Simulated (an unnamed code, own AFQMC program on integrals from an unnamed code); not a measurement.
# The germanium atom (triplet): AFQMC on the coupled-cluster ladder, def2-SVP, part 2 of 2

unnamed code, Gaussian basis, and an in-house AFQMC program on its integrals; all values are calculated; def2-SVP, frozen cores. Earlier steps stand in the parts before.

## 11. Full CI (quintet)

in.yaml

```yaml
crystal:
  periodic: [false, false, false]
  atoms:
    - {symbol: Ge, position_ang: [0.000000, 0.000000, 0.000000]}
basis:
  gaussian: {orbitals: def2-SVP}
magnetization: {spin_polarized: false, initial_magnetization: 4}
correlation: {method: fci, electrons: outside_noble_gas}
```

Launch:

```
$ dft run in.yaml --threads 1 --pin off --events-out ev --progress --plain --max-ram 24576MiB --backend cuda --devices 0, --max-vram 18GiB
```

Log:

```text
Functional definition: HF
  name "HF"
  cite "Fock, Z. Phys. 61, 126 (1930) doi:10.1007/BF01340294"
  parent pbe
  exchange = exact_x
  correlation = 0
284 factors; integrals over basis functions are off by at most 4.2e-8 eV
mean field evaluation 1: about -56461.1852 eV, gradient 8.8e0 eV
mean field evaluation 2: about -56461.1852 eV, gradient 8.8e0 eV
mean field evaluation 4: about -56462.0071 eV, gradient 5.4e-1 eV
mean field evaluation 8: about -56462.0095 eV, gradient 2.5e-5 eV
mean field -56462.00953962 eV, -2074.9405792562 hartree, gradient 2.0e-6 eV, S^2 6.000000; 0 other end points of the search recorded, 0 dependent functions left out
mean field evaluation 16: about -56462.0659 eV, gradient 5.1e-1 eV
14 core orbitals not correlated: weight in the atoms' cores, before any rotation towards them, 1.000 or more for the frozen orbitals, at most 0.000 for the correlated occupied ones
reference -56462.00953962 eV, -2074.9405792562 hartree; 4, 0 occupied and 14, 18 virtual orbitals, 284 factors
state -56462.54878878 eV, -2074.9603962976 hartree
Total energy: -56462.54878878 eV, -2074.9603962976 hartree
```

It took 1.8 s on 1 × NVIDIA H100 80GB HBM3 with 1 thread of AMD EPYC 7R13 (Zen 3), shared host; peak host memory 1.5 GiB.

From the report: 420 determinants, symmetry Au.

## 12. CCSDT(Q) on UHF

in.yaml

```yaml
crystal:
  periodic: [false, false, false]
  atoms:
    - {symbol: Ge, position_ang: [0.000000, 0.000000, 0.000000]}
basis:
  gaussian: {orbitals: def2-SVP}
magnetization: {spin_polarized: true, initial_magnetization: 2}
correlation: {method: ccsdt_q, electrons: outside_noble_gas}
```

Launched as before.

Log, cut to the lines that bear on the results:

```text
Functional definition: HF
  name "HF"
  cite "Fock, Z. Phys. 61, 126 (1930) doi:10.1007/BF01340294"
  parent pbe
[...]
284 factors; integrals over basis functions are off by at most 4.2e-8 eV
[...]
mean field -56465.20607080 eV, -2075.0580496104 hartree, gradient 2.3e-6 eV, S^2 2.009032; 4 other end points of the search recorded, 0 dependent functions left out
14 core orbitals not correlated: weight in the atoms' cores, before any rotation towards them, 1.000 or more for the frozen orbitals, at most 0.000 for the correlated occupied ones
reference -56465.20607080 eV, -2075.0580496104 hartree; 3, 1 occupied and 15, 17 virtual orbitals, 284 factors
second order -1.11536315 eV of doubles, -0.00000000 eV of singles
cycle   1  -1.41433962 eV  change   -3.0e-1 eV  update   5.1e-2
[...]
cycle  10  -1.57940627 eV  change   -3.7e-7 eV  update   8.8e-8
perturbative correction -0.00067908 eV, -0.0000249556 hartree
Total energy: -56466.78615615 eV, -2075.1161166760 hartree
```

Wall time 2.9 s (1 × NVIDIA H100 80GB HBM3 with 1 thread of AMD EPYC 7R13 (Zen 3), shared host); peak host memory 1.5 GiB.

From the report: ⟨S²⟩ of the determinant 2.009 (pure triplet: 2.00); correlation -1.5801 eV; T1 0.008; largest double amplitude 0.10.

## 13. Phaseless AFQMC, CISD trial on UHF

It reads the integrals that the CCSD(T) run on this determinant wrote.

Launch:

```
$ afqmc ham --method phaseless --trial cisd --walkers 4000 --populations 20 --least-time 60 --time-step 0.005 --steps-per-block 50 --equilibration-blocks 28 --max-blocks 4000 --target-error 7e-05 --factor-cut 1e-05 --start spin_pure --seed 6110 --release-times 0.24,0.5,1,1.5 --release-step 0.02 --release-every 3 --taylor-order 6
```

Log:

```text
orbitals 18  electrons 3 1  factors 113 of 220
reference energy -2075.05804947 Eh
CCSD correlation -0.05691571 Eh in 9 cycles, weight of the determinant in the CISD state 0.9480
energy of the start -2075.114929 Eh
 block  time / (1/Eh)  mean weight  energy / Eh
     1     0.250  1.0000  -2075.114957
     2     0.500  0.9999  -2075.115087
     3     0.750  0.9999  -2075.115254
     4     1.000  1.0000  -2075.115440
     5     1.250  1.0000  -2075.115539
     6     1.500  0.9999  -2075.115652
     7     1.750  1.0001  -2075.115707
     8     2.000  1.0000  -2075.115820
     9     2.250  0.9999  -2075.115921
    10     2.500  1.0000  -2075.115953
    11     2.750  1.0000  -2075.116015
    12     3.000  0.9999  -2075.116032
    13     3.250  1.0001  -2075.116017
    14     3.500  0.9999  -2075.116014
    15     3.750  1.0000  -2075.116049
    16     4.000  1.0000  -2075.115994
    17     4.250  0.9999  -2075.116041
    18     4.500  1.0000  -2075.116022
    19     4.750  0.9999  -2075.116027
    20     5.000  1.0001  -2075.116068
    21     5.250  1.0001  -2075.116090
    22     5.500  1.0000  -2075.116031
    23     5.750  1.0000  -2075.116006
    24     6.000  1.0000  -2075.115944
    25     6.250  0.9999  -2075.116021
    26     6.500  0.9999  -2075.116042
    27     6.750  1.0000  -2075.116073
    28     7.000  1.0001  -2075.116074
    29     7.250  1.0001  -2075.116005
    30     7.500  1.0000  -2075.115968
    31     7.750  1.0002  -2075.116050
    32     8.000  0.9999  -2075.116082
    33     8.250  1.0000  -2075.116106
    34     8.500  1.0001  -2075.116106
    35     8.750  1.0001  -2075.115981
    36     9.000  1.0000  -2075.115936
    37     9.250  1.0000  -2075.116066
    38     9.500  0.9998  -2075.116130
    39     9.750  0.9999  -2075.116047
    40    10.000  1.0000  -2075.116136
    41    10.250  1.0001  -2075.116003
    42    10.500  1.0000  -2075.116023
    43    10.750  1.0001  -2075.116099
    44    11.000  0.9999  -2075.116031
    45    11.250  1.0002  -2075.116036
    46    11.500  1.0001  -2075.116112
    47    11.750  1.0000  -2075.116074
    48    12.000  1.0000  -2075.116172
    49    12.250  0.9999  -2075.116038
    50    12.500  1.0001  -2075.115990
    51    12.750  1.0002  -2075.115992
    52    13.000  1.0000  -2075.115959
    53    13.250  1.0000  -2075.116000
    54    13.500  1.0000  -2075.116047
    55    13.750  1.0000  -2075.116076
    56    14.000  1.0000  -2075.116155
    57    14.250  1.0000  -2075.116208
    58    14.500  1.0000  -2075.116105
    59    14.750  1.0000  -2075.116017
    60    15.000  1.0001  -2075.116053
    61    15.250  1.0000  -2075.116019
    62    15.500  1.0000  -2075.116012
    63    15.750  1.0000  -2075.116108
    64    16.000  0.9997  -2075.115997
    65    16.250  1.0000  -2075.115937
    66    16.500  1.0000  -2075.115999
    67    16.750  1.0000  -2075.115975
    68    17.000  1.0001  -2075.116024
    69    17.250  1.0000  -2075.116012
    70    17.500  1.0001  -2075.115945
    71    17.750  0.9999  -2075.115992
    72    18.000  0.9998  -2075.115993
    73    18.250  1.0000  -2075.115917
    74    18.500  1.0000  -2075.116098
    75    18.750  1.0001  -2075.116078
    76    19.000  1.0000  -2075.116054
    77    19.250  1.0000  -2075.115990
    78    19.500  1.0001  -2075.115988
error from the spread of 20 populations
released: time / (1/Eh)  energy / Eh  error  mean overlap
  0.24  -2075.116059  0.000023  0.9981
  0.50  -2075.116076  0.000019  0.9973
  1.00  -2075.116079  0.000014  0.9992
  1.50  -2075.116078  0.000011  0.9985
energy -2075.116039 +/- 0.000022 Eh
```

Energy -56466.7840 ± 0.0006 eV. Caveats: constraint bias not in the error.

## 14. Phaseless AFQMC, single-determinant trial on UHF

It reads the integrals that the CCSD(T) run on this determinant wrote.

Launch:

```
$ afqmc ham --method phaseless --trial hf --walkers 4000 --populations 20 --least-time 40 --time-step 0.005 --steps-per-block 20 --equilibration-blocks 112 --max-blocks 4000 --target-error 0.00036 --factor-cut 1e-05 --start spin_pure --seed 5011 --taylor-order 6
```

Log:

```text
orbitals 18  electrons 3 1  factors 113 of 220
reference energy -2075.05804947 Eh
CCSD correlation -0.05691571 Eh in 9 cycles, weight of the determinant in the CISD state 0.9480
energy of the start -2075.058125 Eh
 block  time / (1/Eh)  mean weight  energy / Eh
     1     0.100  1.0001  -2075.064715
     2     0.200  1.0001  -2075.070531
     3     0.300  1.0003  -2075.075688
     4     0.400  1.0002  -2075.079857
     5     0.500  1.0003  -2075.083383
     6     0.600  1.0001  -2075.086596
     7     0.700  1.0001  -2075.089524
     8     0.800  1.0002  -2075.092220
     9     0.900  1.0003  -2075.094447
    10     1.000  1.0002  -2075.096693
    13     1.300  1.0002  -2075.101844
    19     1.900  1.0000  -2075.107970
    25     2.500  1.0000  -2075.111034
    31     3.100  1.0001  -2075.114376
    37     3.700  0.9999  -2075.114943
    43     4.300  0.9998  -2075.115285
    49     4.900  1.0001  -2075.115350
    55     5.500  1.0000  -2075.116120
    61     6.100  1.0000  -2075.117881
    67     6.700  1.0000  -2075.115148
    73     7.300  1.0000  -2075.116491
    79     7.900  0.9998  -2075.115891
    85     8.500  0.9999  -2075.114946
    91     9.100  1.0000  -2075.115094
    97     9.700  1.0001  -2075.116374
   103    10.300  0.9999  -2075.114684
   109    10.900  0.9999  -2075.112791
   115    11.500  1.0001  -2075.112939
   121    12.100  1.0000  -2075.113553
   127    12.700  1.0001  -2075.113652
   133    13.300  1.0000  -2075.115155
   139    13.900  0.9999  -2075.113541
   145    14.500  0.9998  -2075.114453
   151    15.100  1.0001  -2075.115500
   157    15.700  0.9998  -2075.112660
   163    16.300  1.0001  -2075.113568
   169    16.900  1.0001  -2075.113529
   175    17.500  1.0000  -2075.113592
   181    18.100  1.0000  -2075.112643
   187    18.700  1.0001  -2075.113369
   193    19.300  1.0001  -2075.115812
   199    19.900  0.9999  -2075.114645
   205    20.500  1.0000  -2075.113626
   211    21.100  1.0001  -2075.113687
   217    21.700  1.0000  -2075.114381
   223    22.300  1.0002  -2075.115267
   229    22.900  0.9999  -2075.113729
   235    23.500  1.0001  -2075.114656
   241    24.100  1.0001  -2075.114409
error from the spread of 20 populations
energy -2075.113990 +/- 0.000355 Eh
```

Energy -56466.7283 ± 0.0097 eV. Caveats: constraint bias not in the error.

## 15. Free-projection AFQMC, CISD trial on UHF

It reads the integrals that the CCSD(T) run on this determinant wrote.

Launch:

```
$ afqmc ham --method free --trial cisd --walkers 4000 --time-step 0.03 --max-blocks 4000 --target-error 0.00014 --factor-cut 1e-05 --seed 1255 --times 0,0.3,0.6,1.2,1.8,2.4,3.6,4.8,6 --taylor-order 8
```

Log:

```text
orbitals 18  electrons 3 1  factors 113 of 220
reference energy -2075.05804947 Eh
CCSD correlation -0.05691571 Eh in 9 cycles, weight of the determinant in the CISD state 0.9480
repeat  energy at the last time / Eh  error
    10  -2075.116121  0.000011
    20  -2075.116119  0.000012
    30  -2075.116127  0.000010
time / (1/Eh)  energy / Eh  error  mean overlap
  0.00  -2075.114959  0.000001  1.0550
  0.30  -2075.115498  0.000003  1.0549
  0.60  -2075.115768  0.000004  1.0551
  1.20  -2075.116006  0.000005  1.0544
  1.80  -2075.116086  0.000005  1.0538
  2.40  -2075.116112  0.000006  1.0535
  3.60  -2075.116118  0.000007  1.0549
  4.80  -2075.116117  0.000007  1.0564
  6.00  -2075.116124  0.000010  1.0589
energy -2075.116124 +/- 0.000010 Eh
```

Energy -56466.7864 ± 0.0003 eV. Caveats: remainder of the start not in the error.

## 16. All levels side by side

The full CI on restricted orbitals is not used as the yardstick for these unrestricted rows.

On the UHF determinant, counted from CCSDT(Q) (a yardstick, not exact):

```tsv
level	energy (eV)	from CCSDT(Q) (meV)	statistical error (meV)
HF	-56465.2061	+1580.1	
MP2	-56466.3214	+464.8	
CCSD	-56466.7548	+31.3	
CCSD(T)	-56466.7777	+8.5	
CCSDT(Q)	-56466.7862	0.0	
Phaseless AFQMC, CISD trial, step 0.005, 4000 walkers	-56466.7840	+2.1	0.6
Phaseless AFQMC, single-determinant trial, step 0.005, 4000 walkers	-56466.7283	+57.9	9.7
Free-projection AFQMC, CISD trial, step 0.03, 4000 walkers	-56466.7864	-0.2	0.3
```

The functionals' totals stand on their own zeros and serve differences with other points: PBE -56500.118 eV; r2SCAN -56508.473 eV; PBE0 -56501.588 eV; B3LYP -56509.993 eV; wB97M-V -56505.727 eV; B2PLYP -56497.467 eV.

## 17. What came out

This closing draws on all 2 parts.

| quantity | value |
| --- | --- |
| CCSD(T) on UHF from CCSDT(Q) | +8.5 meV |
| Phaseless AFQMC, CISD trial on UHF from CCSDT(Q) | +2.1 ± 0.6 meV |
| Phaseless AFQMC, single-determinant trial on UHF from CCSDT(Q) | +57.9 ± 9.7 meV |
| Free-projection AFQMC, CISD trial on UHF from CCSDT(Q) | -0.2 ± 0.3 meV |

What this shows: On UHF the phaseless walk with the CISD trial lies +2.1 meV from CCSDT(Q), 4 times its error bar. A single-determinant trial moves the result by +55.8 meV. Free projection has no constraint; at the last time it gives -0.2 ± 0.3 meV, and from a start that isn't spin pure other spins can mix in. Error bars are statistical and leave out the constraint, the time step and what remains of the start.
